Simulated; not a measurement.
# LiSi2Rh2: a trial structure relaxed

Where does LiSi2Rh2 go from the start given, CaSi2Ni2 type (I4/mmm, No. 139)?

A COD entry behind a cell of this session may itself be a prediction, so a difference from it is no test against experiment.

Computed with an electronic-structure code (DFT PBE, scalar-relativistic, plane waves, PAW, unless a step's input says otherwise).

### 1 Starting point

It takes space group I4/mmm (No. 139, tetragonal). Conventional cell: a = 3.803 Å, b = 3.803 Å, c = 9.226 Å, α = 90.00°, β = 90.00°, γ = 90.00°. Li (site symmetry 4/mmm) is surrounded by 8 Si at 2.94 Å and 8 Rh at 2.99 Å. Si (site symmetry 4mm) has 4 Rh at 2.21 Å and 1 Si at 2.38 Å and 4 Li at 2.94 Å as nearest neighbours. Rh (site symmetry -4m2) has 4 Si at 2.21 Å as nearest neighbours.

As a file:

```
CELL_PARAMETERS angstrom
-1.90152 1.90152 4.61286
1.90152 -1.90152 4.61286
1.90152 1.90152 -4.61286
ATOMIC_POSITIONS crystal
Li 0.00000 0.00000 0.00000
Si 0.37110 0.37110 0.00000
Si 0.62890 0.62890 0.00000
Rh 0.25000 0.75000 0.50000
Rh 0.75000 0.25000 0.50000
```

### 2 Probe: one point at the start

The input, input.yaml:

```yaml
crystal:
  lattice:
    - [-1.9015181339, 1.9015181339, 4.6128626514]
    - [1.9015181339, -1.9015181339, 4.6128626514]
    - [1.9015181339, 1.9015181339, -4.6128626514]
  atoms:
    - { symbol: Li, position: [0.0, 0.0, 0.0] }
    - { symbol: Si, position: [0.3711, 0.3711, 0.0] }
    - { symbol: Si, position: [0.6289, 0.6289, 0.0] }
    - { symbol: Rh, position: [0.25, 0.75, 0.5] }
    - { symbol: Rh, position: [0.75, 0.25, 0.5] }
basis:
  ecutwfc: 420
kpoints:
  mp_grid: { grid: [6, 6, 6] }
hamiltonian:
  xc: pbe
scf:
  occupations: { method: gaussian, width: 0.1 }
  lower_state_search: "off"
output:
  forces: true
  stress: true
  eigenvalues: true
```

On the command line:

```sh
$ dft run input.yaml --threads 1 --pin off --max-ram 2560MiB --backend cpu --events-out ev --progress --plain --runs-dir out
```

The program printed, shortened:

```text
Warning: RAYON_NUM_THREADS=1 ignored (pool sized by the plan → 1); use --threads N
[...]
Pseudopotentials: kind: paw
Pseudopotential: Li, paw, valence charge 3, recommended cutoff 420 eV (normal), Li.paw
Pseudopotential: Si, paw, valence charge 4, recommended cutoff 420 eV (normal), Si.paw
Pseudopotential: Rh, paw, valence charge 17, recommended cutoff 420 eV (normal), Rh.paw
Functional definition: PBE
[...]
Crystal: 5 atoms, lattice volume = 66.716 Å³
Basis set: ecut = 420 eV, 1291 PW (Γ), exchange–correlation on 72×72×72 points (8 copies of the dense FFT grid, shifted against one another)
Bands: 28, of which v1, the nominal top of the filled ones, is band 23 counted from 1 (22 counted from 0)
Symmetry: 16 space group operations
Space group: I4/mmm (ITA 139), of the structure as read, at distance tolerance 4.1e-5 Å
k-points: 30 of 216
[...]
SCF iter   1: F=—  HF=-14284.234960 eV  |F-HF|=—  |Δ(HF+E_count)|=         —  Δρ=3.47e-3  dr2=7.58e-3  ethr=1.77e-3  ⟨swp⟩=5.7  Hψ=3608  notcnv=0
[...]
SCF iter   7: F=-14284.233716 eV  HF=-14284.233716 eV  |F-HF|=9.22e-10  |Δ(HF+E_count)|=   2.18e-8  Δρ=3.57e-6  dr2=8.38e-9  ethr=2.22e-10  ⟨swp⟩=7.6  Hψ=3342  notcnv=0
[...]
SCF converged after 7 iterations
Free energy (F): -14284.233716 eV
[...]
E sigma→0 (E₀):  -14284.228496 eV
Entropy (-TS):   -0.010440 eV (-2.088 meV/atom)
Fermi energy:    14.397334 eV
[...]
--- Forces (eV/Å), atoms counted from 1 ---
  atom   1  Li    -0.00000000    -0.00000000     0.00000000
  atom   2  Si     0.00000000     0.00000000     3.63876438
  atom   3  Si    -0.00000000    -0.00000000    -3.63876438
  atom   4  Rh    -0.00000000     0.00000000    -0.00000000
  atom   5  Rh     0.00000000     0.00000000     0.00000000
[...]
--- Stress (GPa, compression-positive) ---
       42.805053       0.000000       0.000000
        0.000000      42.805053      -0.000000
        0.000000       0.000000      26.967905
  P = ⅓ Tr σ = 37.5260 GPa (375.260 kbar)
--- Band table (eV; the first three rows and the last of 30) ---
[...]
```

Wall time 3.4 s (1 thread of Arm Neoverse V1, shared host); peak memory 0.34 GiB.

From the probe: pressure 37.5 GPa, largest force 3.64 eV/Å, gap on this mesh none (metal). With stress or forces this large, a rough relaxation on a coarse mesh goes ahead of the careful one.

### 3 A loose first relaxation

Edit input.yaml of step 2 so:

```diff
@@ -24 +24,6 @@
   eigenvalues: true
+relax:
+  adjacent_minimum: "off"
+  f_tol: 0.04
+  max_steps: 70
+  cell: { stress_tol: 0.4 }
```

On the command line:

```sh
$ dft run input.yaml --threads 1 --pin off --max-ram 2560MiB --backend cpu --events-out ev --progress --plain --runs-dir out
```

The program printed:

```text
Warning: RAYON_NUM_THREADS=1 ignored (pool sized by the plan → 1); use --threads N
Engine: dft, aarch64-unknown-linux-gnu
Pseudopotentials: kind: paw
Pseudopotential: Li, paw, valence charge 3, recommended cutoff 420 eV (normal), Li.paw
Pseudopotential: Si, paw, valence charge 4, recommended cutoff 420 eV (normal), Si.paw
Pseudopotential: Rh, paw, valence charge 17, recommended cutoff 420 eV (normal), Rh.paw
Functional definition: PBE
  parameter kappa = 0.804
  parameter beta = 0.06672455060314922
  exchange = pbe_x(kappa = kappa, mu = beta*pi^2/3)
  correlation = pbe_c(beta = beta)
Crystal: 5 atoms, lattice volume = 66.716 Å³
Basis set: ecut = 420 eV, 1291 PW (Γ), exchange–correlation on 72×72×72 points (8 copies of the dense FFT grid, shifted against one another)
Bands: 28, of which v1, the nominal top of the filled ones, is band 23 counted from 1 (22 counted from 0)
Symmetry: 16 space group operations
Space group: I4/mmm (ITA 139), of the structure as read, at distance tolerance 4.1e-5 Å
k-points: 30 of 216
Non-local potential: Li, projectors of the file, l = 0: 3, l = 1: 2, l = 2: 1
Non-local potential: Si, projectors of the file, l = 0: 2, l = 1: 2, l = 2: 2
Non-local potential: Rh, projectors of the file, l = 0: 3, l = 1: 2, l = 2: 2, l = 3: 1
PAW form: soft (Blöchl's): semilocal exchange-correlation on the pseudo side does not see the compensation charge
PAW one-centre angular grid: Li, 110 points (default); XC on 64 Gauss nodes
PAW one-centre angular grid: Si, 110 points (default); XC on 64 Gauss nodes
PAW one-centre angular grid: Rh, 590 points (default); XC on 64 Gauss nodes
Initial density: superposition of atomic densities (neutral atoms: chi_scale 0, normalization atom), corrected by the library's trained network
Initial wavefunctions: pseudopotential atomic-orbital guess
Functional: x = pbe(κ = 0.804, μ = 0.2195149727645171), c = pbe(β = 0.06672455060314922)
SCF iter   1: F=—  HF=-14284.234960 eV  |F-HF|=—  |Δ(HF+E_count)|=         —  Δρ=3.47e-3  dr2=7.58e-3  ethr=1.77e-3  ⟨swp⟩=5.7  Hψ=3608  notcnv=0
preconditioner: auto → Kerker (q_TF=auto, 2.555 Å⁻¹)  [metal: Δε(μ)=0.048 eV  Ē_g=8.266 eV  σ=0.100 eV  W_gap=0.26  n_scr=14 (ndim 8)  ℏωp=23.6 eV  f_vac=0.000  D(μ)=2.09/eV (n_scr^D=14)]
SCF iter   2: F=—  HF=-14284.234427 eV  |F-HF|=—  |Δ(HF+E_count)|=   5.33e-4  Δρ=1.86e-3  dr2=3.27e-3  ethr=1.69e-5  ⟨swp⟩=2.0  Hψ=1145  notcnv=0
SCF iter   3: F=—  HF=-14284.233761 eV  |F-HF|=—  |Δ(HF+E_count)|=   6.67e-4  Δρ=3.95e-4  dr2=1.50e-4  ethr=7.28e-6  ⟨swp⟩=2.1  Hψ=1101  notcnv=0
SCF iter   4: F=—  HF=-14284.233723 eV  |F-HF|=—  |Δ(HF+E_count)|=   3.76e-5  Δρ=1.72e-4  dr2=3.28e-5  ethr=3.33e-7  ⟨swp⟩=2.0  Hψ=1203  notcnv=0
SCF iter   5: F=—  HF=-14284.233715 eV  |F-HF|=—  |Δ(HF+E_count)|=   7.53e-6  Δρ=5.81e-5  dr2=2.64e-6  ethr=7.28e-8  ⟨swp⟩=2.4  Hψ=1098  notcnv=0
SCF iter   6: F=—  HF=-14284.233716 eV  |F-HF|=—  |Δ(HF+E_count)|=   4.43e-8  Δρ=1.41e-5  dr2=1.65e-7  ethr=5.87e-9  ⟨swp⟩=1.5  Hψ=937  notcnv=0
SCF iter   7: F=-14284.233716 eV  HF=-14284.233716 eV  |F-HF|=9.13e-10  |Δ(HF+E_count)|=   2.18e-8  Δρ=3.57e-6  dr2=8.37e-9  ethr=2.22e-10  ⟨swp⟩=7.6  Hψ=3341  notcnv=0
SCF 1 converged in 7 iterations: F = -14284.233716 eV  dr2 = 8.37e-9
relax step   1: F+E_penalty+E_count = -14284.23371556 eV  Δ(F+E_penalty+E_count) = +0.000e0 eV  max|allowed force component| = 3.639e0 eV/Å  Δτ_max = 0.0000 Å  P = +37.526 GPa  Ω = 66.716 Å³  (7 SCF iters, dr2 threshold 1.00e-7 eV, accepted)
Crystal: 5 atoms, lattice volume = 75.568 Å³
Basis set: ecut = 420 eV, 1459 PW (Γ), exchange–correlation on 72×72×72 points (8 copies of the dense FFT grid, shifted against one another)
Initial density: handed on by an earlier stage of this run
Initial wavefunctions: those handed on with the density
iter 1 solved again at ethr=5.45e-4 eV; its pass at ethr=3.10e-3 eV (dr2=2.45e-1 eV) is discarded
SCF iter   1: F=—  HF=-14285.571567 eV  |F-HF|=—  |Δ(HF+E_count)|=         —  Δρ=1.57e-2  dr2=2.48e-1  ethr=5.45e-4  ⟨swp⟩=1.0  Hψ=4910  notcnv=0
preconditioner: auto → Kerker (q_TF=auto, 2.502 Å⁻¹)  [metal: Δε(μ)=0.063 eV  Ē_g=7.378 eV  σ=0.100 eV  W_gap=0.34  n_scr=14 (ndim 8)  ℏωp=22.2 eV  f_vac=0.000  D(μ)=2.43/eV (n_scr^D=14)]
SCF iter   2: F=—  HF=-14285.534731 eV  |F-HF|=—  |Δ(HF+E_count)|=   3.68e-2  Δρ=7.37e-3  dr2=5.37e-2  ethr=5.45e-4  ⟨swp⟩=1.3  Hψ=853  notcnv=0
SCF iter   3: F=—  HF=-14285.524579 eV  |F-HF|=—  |Δ(HF+E_count)|=   1.02e-2  Δρ=1.33e-3  dr2=1.72e-3  ethr=1.19e-4  ⟨swp⟩=2.5  Hψ=1167  notcnv=0
SCF iter   4: F=—  HF=-14285.524251 eV  |F-HF|=—  |Δ(HF+E_count)|=   3.28e-4  Δρ=2.43e-4  dr2=6.13e-5  ethr=3.81e-6  ⟨swp⟩=2.2  Hψ=1177  notcnv=0
SCF iter   5: F=—  HF=-14285.524240 eV  |F-HF|=—  |Δ(HF+E_count)|=   1.02e-5  Δρ=5.78e-5  dr2=3.29e-6  ethr=1.36e-7  ⟨swp⟩=2.1  Hψ=1241  notcnv=0
SCF iter   6: F=—  HF=-14285.524240 eV  |F-HF|=—  |Δ(HF+E_count)|=   2.23e-7  Δρ=2.31e-5  dr2=6.60e-7  ethr=1.11e-9  ⟨swp⟩=6.2  Hψ=3765  notcnv=0
SCF iter   7: F=-14285.524240 eV  HF=-14285.524240 eV  |F-HF|=2.29e-8  |Δ(HF+E_count)|=   6.70e-8  Δρ=6.07e-6  dr2=5.10e-8  ethr=1.11e-9  ⟨swp⟩=4.0  Hψ=2649  notcnv=0
SCF 2 converged in 7 iterations: F = -14285.524240 eV  dr2 = 5.10e-8
relax step   2: F+E_penalty+E_count = -14285.52423996 eV  Δ(F+E_penalty+E_count) = -1.291e0 eV  max|allowed force component| = 9.267e-1 eV/Å  Δτ_max = 0.0225 Å  P = +7.231 GPa  Ω = 75.568 Å³  energy of the carried Pulay correction = -4.357e-3 eV  (7 SCF iters, dr2 threshold 5.00e-7 eV, accepted)
Crystal: 5 atoms, lattice volume = 77.969 Å³
Basis set: ecut = 420 eV, 1525 PW (Γ), exchange–correlation on 72×72×72 points (8 copies of the dense FFT grid, shifted against one another)
iter 1 solved again at ethr=2.55e-5 eV; its pass at ethr=3.10e-3 eV (dr2=1.15e-2 eV) is discarded
SCF iter   1: F=—  HF=-14285.610123 eV  |F-HF|=—  |Δ(HF+E_count)|=         —  Δρ=3.75e-3  dr2=1.31e-2  ethr=2.55e-5  ⟨swp⟩=1.0  Hψ=4338  notcnv=0
preconditioner: auto → Kerker (q_TF=auto, 2.489 Å⁻¹)  [metal: Δε(μ)=0.026 eV  Ē_g=7.093 eV  σ=0.100 eV  W_gap=0.14  n_scr=14 (ndim 8)  ℏωp=21.9 eV  f_vac=0.000  D(μ)=2.25/eV (n_scr^D=14)]
SCF iter   2: F=—  HF=-14285.608005 eV  |F-HF|=—  |Δ(HF+E_count)|=   2.12e-3  Δρ=1.71e-3  dr2=2.57e-3  ethr=2.55e-5  ⟨swp⟩=1.0  Hψ=841  notcnv=0
SCF iter   3: F=—  HF=-14285.607551 eV  |F-HF|=—  |Δ(HF+E_count)|=   4.54e-4  Δρ=3.21e-4  dr2=6.79e-5  ethr=5.72e-6  ⟨swp⟩=2.1  Hψ=1105  notcnv=0
SCF iter   4: F=—  HF=-14285.607552 eV  |F-HF|=—  |Δ(HF+E_count)|=   8.51e-7  Δρ=5.31e-5  dr2=3.89e-6  ethr=1.51e-7  ⟨swp⟩=2.1  Hψ=1280  notcnv=0
iter 5 did not close the SCF: its close was put off for the readings that it lacked (scf_convergence_deferred on its scf_iter line)
SCF iter   5: F=-14285.607551 eV  HF=-14285.607551 eV  |F-HF|=2.02e-7  |Δ(HF+E_count)|=   6.00e-7  Δρ=1.43e-5  dr2=4.38e-7  ethr=8.64e-9  ⟨swp⟩=2.1  Hψ=1189  notcnv=0
SCF iter   6: F=-14285.607551 eV  HF=-14285.607551 eV  |F-HF|=4.27e-8  |Δ(HF+E_count)|=   6.31e-8  Δρ=6.06e-6  dr2=7.43e-8  ethr=9.73e-10  ⟨swp⟩=2.8  Hψ=3034  notcnv=0
SCF 3 converged in 6 iterations: F = -14285.607551 eV  dr2 = 7.43e-8
relax step   3: F+E_penalty+E_count = -14285.60755139 eV  Δ(F+E_penalty+E_count) = -8.331e-2 eV  max|allowed force component| = 2.425e-1 eV/Å  Δτ_max = 0.0191 Å  P = +1.635 GPa  Ω = 77.969 Å³  energy of the carried Pulay correction = -5.448e-3 eV  (6 SCF iters, dr2 threshold 5.00e-7 eV, accepted)
Crystal: 5 atoms, lattice volume = 78.739 Å³
Basis set: ecut = 420 eV, 1557 PW (Γ), exchange–correlation on 72×72×72 points (8 copies of the dense FFT grid, shifted against one another)
iter 1 solved again at ethr=1.76e-6 eV; its pass at ethr=3.10e-3 eV (dr2=7.91e-4 eV) is discarded
SCF iter   1: F=—  HF=-14285.612928 eV  |F-HF|=—  |Δ(HF+E_count)|=         —  Δρ=1.20e-3  dr2=1.23e-3  ethr=1.76e-6  ⟨swp⟩=2.0  Hψ=4114  notcnv=0
eigensolver tolerance schedule calibrated: the retry pair's looser diagonalisation under-reported the residual by θ = 0.36 (0.11/decade); ethr = c·dr2/N_el runs at the constant in force after the calibration composes with the one it found (an armed cap, an earlier calibration), c = 8.3e-2
preconditioner: auto → Kerker (q_TF=auto, 2.485 Å⁻¹)  [metal: Δε(μ)=0.016 eV  Ē_g=7.009 eV  σ=0.100 eV  W_gap=0.09  n_scr=14 (ndim 8)  ℏωp=21.7 eV  f_vac=0.000  D(μ)=2.26/eV (n_scr^D=14)]
SCF iter   2: F=—  HF=-14285.612711 eV  |F-HF|=—  |Δ(HF+E_count)|=   2.18e-4  Δρ=5.57e-4  dr2=2.42e-4  ethr=1.76e-6  ⟨swp⟩=2.3  Hψ=1217  notcnv=0
SCF iter   3: F=—  HF=-14285.612658 eV  |F-HF|=—  |Δ(HF+E_count)|=   5.26e-5  Δρ=1.08e-4  dr2=9.71e-6  ethr=4.46e-7  ⟨swp⟩=2.0  Hψ=1114  notcnv=0
SCF iter   4: F=—  HF=-14285.612656 eV  |F-HF|=—  |Δ(HF+E_count)|=   2.00e-6  Δρ=1.63e-5  dr2=5.31e-7  ethr=1.79e-8  ⟨swp⟩=2.0  Hψ=1238  notcnv=0
iter 5 did not close the SCF: its close was put off for the readings that it lacked (scf_convergence_deferred on its scf_iter line)
SCF iter   5: F=-14285.612656 eV  HF=-14285.612656 eV  |F-HF|=3.02e-8  |Δ(HF+E_count)|=   9.20e-8  Δρ=5.24e-6  dr2=6.21e-8  ethr=9.81e-10  ⟨swp⟩=2.0  Hψ=1185  notcnv=0
SCF iter   6: F=-14285.612656 eV  HF=-14285.612656 eV  |F-HF|=5.74e-9  |Δ(HF+E_count)|=   1.32e-8  Δρ=2.52e-6  dr2=9.89e-9  ethr=1.15e-10  ⟨swp⟩=2.0  Hψ=2560  notcnv=0
SCF 4 converged in 6 iterations: F = -14285.612656 eV  dr2 = 9.89e-9
relax step   4: F+E_penalty+E_count = -14285.61265594 eV  Δ(F+E_penalty+E_count) = -5.105e-3 eV  max|allowed force component| = 2.286e-2 eV/Å  Δτ_max = 0.0070 Å  P = -0.075 GPa  Ω = 78.739 Å³  energy of the carried Pulay correction = -5.790e-3 eV  (6 SCF iters, dr2 threshold 5.00e-7 eV, accepted)
Basis set: ecut = 420 eV, 1557 PW (Γ), exchange–correlation on 80×80×80 points (8 copies of the dense FFT grid, shifted against one another)
Initial wavefunctions: pseudopotential atomic-orbital guess (no wavefunctions were taken with the density)
iter 1 solved again at ethr=4.36e-7 eV; its pass at ethr=3.10e-3 eV (dr2=1.96e-4 eV) is discarded
SCF iter   1: F=—  HF=-14285.612797 eV  |F-HF|=—  |Δ(HF+E_count)|=         —  Δρ=1.48e-3  dr2=4.77e-5  ethr=4.36e-7  ⟨swp⟩=3.0  Hψ=5539  notcnv=0
preconditioner: auto → Kerker (q_TF=auto, 2.485 Å⁻¹)  [metal: Δε(μ)=0.016 eV  Ē_g=7.008 eV  σ=0.100 eV  W_gap=0.09  n_scr=14 (ndim 8)  ℏωp=21.7 eV  f_vac=0.000  D(μ)=2.25/eV (n_scr^D=14)]
SCF iter   2: F=—  HF=-14285.619349 eV  |F-HF|=—  |Δ(HF+E_count)|=   6.55e-3  Δρ=7.52e-4  dr2=1.12e-5  ethr=1.06e-7  ⟨swp⟩=2.0  Hψ=1195  notcnv=0
SCF iter   3: F=—  HF=-14285.621532 eV  |F-HF|=—  |Δ(HF+E_count)|=   2.18e-3  Δρ=5.31e-5  dr2=1.45e-7  ethr=2.49e-8  ⟨swp⟩=2.0  Hψ=1231  notcnv=0
SCF iter   4: F=—  HF=-14285.621543 eV  |F-HF|=—  |Δ(HF+E_count)|=   1.16e-5  Δρ=3.72e-6  dr2=1.09e-8  ethr=3.22e-10  ⟨swp⟩=2.6  Hψ=1392  notcnv=0
SCF iter   5: F=—  HF=-14285.621543 eV  |F-HF|=—  |Δ(HF+E_count)|=   4.08e-9  Δρ=1.44e-6  dr2=4.64e-9  ethr=2.43e-11  ⟨swp⟩=2.0  Hψ=1246  notcnv=0
SCF iter   6: F=-14285.621543 eV  HF=-14285.621543 eV  |F-HF|=8.77e-10  |Δ(HF+E_count)|=  3.93e-10  Δρ=7.71e-7  dr2=1.42e-9  ethr=7.11e-12  ⟨swp⟩=4.1  Hψ=2535  notcnv=0
SCF 5 converged in 6 iterations: F = -14285.621543 eV  dr2 = 1.42e-9
relax step   5: F+E_penalty+E_count = -14285.62154341 eV  Δ(F+E_penalty+E_count) = -8.887e-3 eV  max|allowed force component| = 2.527e-2 eV/Å  Δτ_max = 0.0000 Å  P = +0.060 GPa  Ω = 78.739 Å³  stress off target by 1.03e-1 GPa  SCF on the basis re-selected at this cell (its energy is not comparable with the rows above)  (6 SCF iters)
basis re-selected at this cell: Δ(F+E_penalty+E_count) = -8.887e-3 eV, ΔP = +0.135 GPa vs the last step (what re-selecting the basis moved, of the pressure what is left beyond the Pulay correction that the steps carried, after the strain that the cell walked since its last selection, with what the two solves' SCF thresholds leave and, on support functions, any second-order correction that the steps lacked; it is no measure of the basis error at this ecutwfc). The dense FFT grid was sized anew with the basis: this SCF ran on 40×40×40 points, the steps before it on 36×36×36, so part of this shift can come from that change (see relax.cell in the input reference). This SCF's stress stands 1.03e-1 GPa from its target on what of the cell is left free (relax.cell.stress_tol is 4.00e-1 GPa) and its largest allowed force component is 2.53e-2 eV/Å (relax.f_tol is 4.00e-2 eV/Å): within both
SCF converged after 6 iterations
Free energy (F): -14285.621543 eV
Harris-Foulkes:  -14285.621543 eV  (|F-HF|=8.77e-10)
Internal energy: -14285.610288 eV  (E = F + TS)
E sigma→0 (E₀):  -14285.615916 eV
Entropy (-TS):   -0.011256 eV (-2.251 meV/atom)
Fermi energy:    11.528831 eV
--- Per-component energies (eV) ---
  E_band       = -551.621009
  E_kinetic    = 1256.915342
  E_local      = -5817.278402  (includes V_loc(G=0)·N_el)
  E_nonlocal   = 727.278933
  E_hartree    = 2255.764663
  E_xc         = -567.845459
  E_vxc        = -668.315996  (∫ρ·V_xc dr)
  E_paw        = -8221.296918  (= ΣΔE_a)
  E_vpaw       = -561.754647  (= ΣTr[D̂ρ^β])
  E_aug_tail   = 0.001860  (compensation charges beyond the density's cutoff)
  E_ewald      = -3919.150307
  E_smearing   = -0.011256  (= −TS)
  E_closure    = 0.000000  (closes the sum)
  Σ components = -14285.621543   (vs F -14285.621543, Δ=0.00e0)
--- Forces (eV/Å), atoms counted from 1 ---
  atom   1  Li    -0.00000000     0.00000000     0.00000000
  atom   2  Si    -0.00000000    -0.00000000    -0.02527091
  atom   3  Si     0.00000000    -0.00000000     0.02527091
  atom   4  Rh    -0.00000000    -0.00000000     0.00000000
  atom   5  Rh     0.00000000    -0.00000000     0.00000000
  max |Σ_I F_I| component: 4.94e-17 eV/Å
--- Stress (GPa, compression-positive) ---
        0.038283       0.000000       0.000000
        0.000000       0.038283       0.000000
        0.000000       0.000000       0.103194
  P = ⅓ Tr σ = 0.0599 GPa (0.599 kbar)
--- Band table (eV; the first three rows and the last of 30) ---
  k-point 0: bands = ["-67.0752", "-67.0390", "-35.1618", "-35.1618", "-34.9612", "-34.9612", "-34.8734", "-34.8595", "-34.8273", "0.9678", "3.8027", "5.7557", "6.8584", "6.8584", "6.8985", "8.5627", "9.1854", "9.1854", "9.8910", "10.3459", "10.4401", "11.6871", "12.3587", "12.3587", "14.1692", "14.1692", "15.6610", "15.7555"]
  k-point 1: bands = ["-67.0706", "-67.0435", "-35.1686", "-35.1072", "-35.0190", "-34.9563", "-34.8674", "-34.8592", "-34.8328", "1.3408", "4.0150", "6.0394", "6.6359", "7.1546", "7.3312", "7.9361", "8.7754", "9.7019", "9.8966", "10.0921", "10.1250", "10.1550", "11.5557", "12.5017", "12.9337", "14.0135", "16.8160", "17.2247"]
  k-point 2: bands = ["-67.0615", "-67.0525", "-35.1823", "-35.1330", "-34.9969", "-34.9462", "-34.8589", "-34.8553", "-34.8439", "2.1749", "4.3781", "5.9308", "7.0927", "7.2689", "7.7427", "7.7550", "8.2585", "9.2757", "9.3252", "9.3450", "9.8966", "9.9031", "10.9044", "11.7527", "12.9538", "12.9753", "15.9684", "17.2992"]
  k-point 29: bands = ["-67.0752", "-67.0390", "-35.1618", "-35.1618", "-34.9612", "-34.9612", "-34.8870", "-34.8461", "-34.8271", "2.1028", "2.2321", "5.6638", "6.9123", "7.2422", "7.2422", "8.0280", "8.8108", "8.8108", "9.5198", "10.3556", "11.1222", "11.1222", "11.6870", "13.0647", "16.1846", "16.2648", "16.8291", "17.5174"]
--- Relaxed structure (4 steps of the walk, 4 accepted, 1 SCFs on fresh bases) ---
  F+E_penalty+E_count = -14285.62154341 eV   max|allowed force component| = 2.527e-2 eV/Å   (the final SCF, on the basis selected at the relaxed cell)
  cell:  # Å, volume = 78.7391 Å³
    - [-2.018525613419819, 2.018525613419819, 4.8312742598810585]
    - [2.018525613419819, -2.018525613419819, 4.8312742598810585]
    - [2.018525613419819, 2.018525613419819, -4.8312742598810585]
  atoms:
    - { symbol: Li, position: [3.760622431388282e-19, 3.760622431388322e-19, 3.8437204508584144e-33] }
    - { symbol: Si, position: [0.3763716276969422, 0.3763716276969422, -8.688380073128325e-34] }
    - { symbol: Si, position: [0.6236283723030579, 0.6236283723030579, -7.437439699604924e-34] }
    - { symbol: Rh, position: [0.24999999999999997, 0.75, 0.49999999999999994] }
    - { symbol: Rh, position: [0.75, 0.24999999999999997, 0.49999999999999994] }
```

Wall time 20 s (1 thread of Arm Neoverse V1, shared host); peak memory 0.37 GiB.

The steps of the relaxation:

```csv
step,energy from step 1 (eV/cell),largest force component (eV/Å),pressure (GPa),volume (Å³)
1,0.0000,3.6388,37.53,66.72
2,-1.2905,0.9267,7.23,75.57
3,-1.3738,0.2425,1.63,77.97
4,-1.3789,0.0229,-0.07,78.74
5,-1.3878,0.0253,0.06,78.74
```

Step 1 is the start. Step 5 repeats the geometry before it on a plane-wave basis chosen anew for that cell, so its energy need not be comparable with the rows above.

Lengths and angles in the start's conventional setting:

|  | before | after | change |
| --- | --- | --- | --- |
| a (Å) | 3.803 | 4.037 | +6.2 % |
| b (Å) | 3.803 | 4.037 | +6.2 % |
| c (Å) | 9.226 | 9.663 | +4.7 % |
| volume (Å³/atom) | 13.34 | 15.75 | +18.0 % |
| shortest distance (Å) | 2.205 | 2.359 | +7.0 % |
| space group (0.01 Å) | I4/mmm | I4/mmm | same |

The run keeps the 16 symmetry operations of the start, so it could not have lowered the symmetry.

(Part 1 of 2 ends here.)
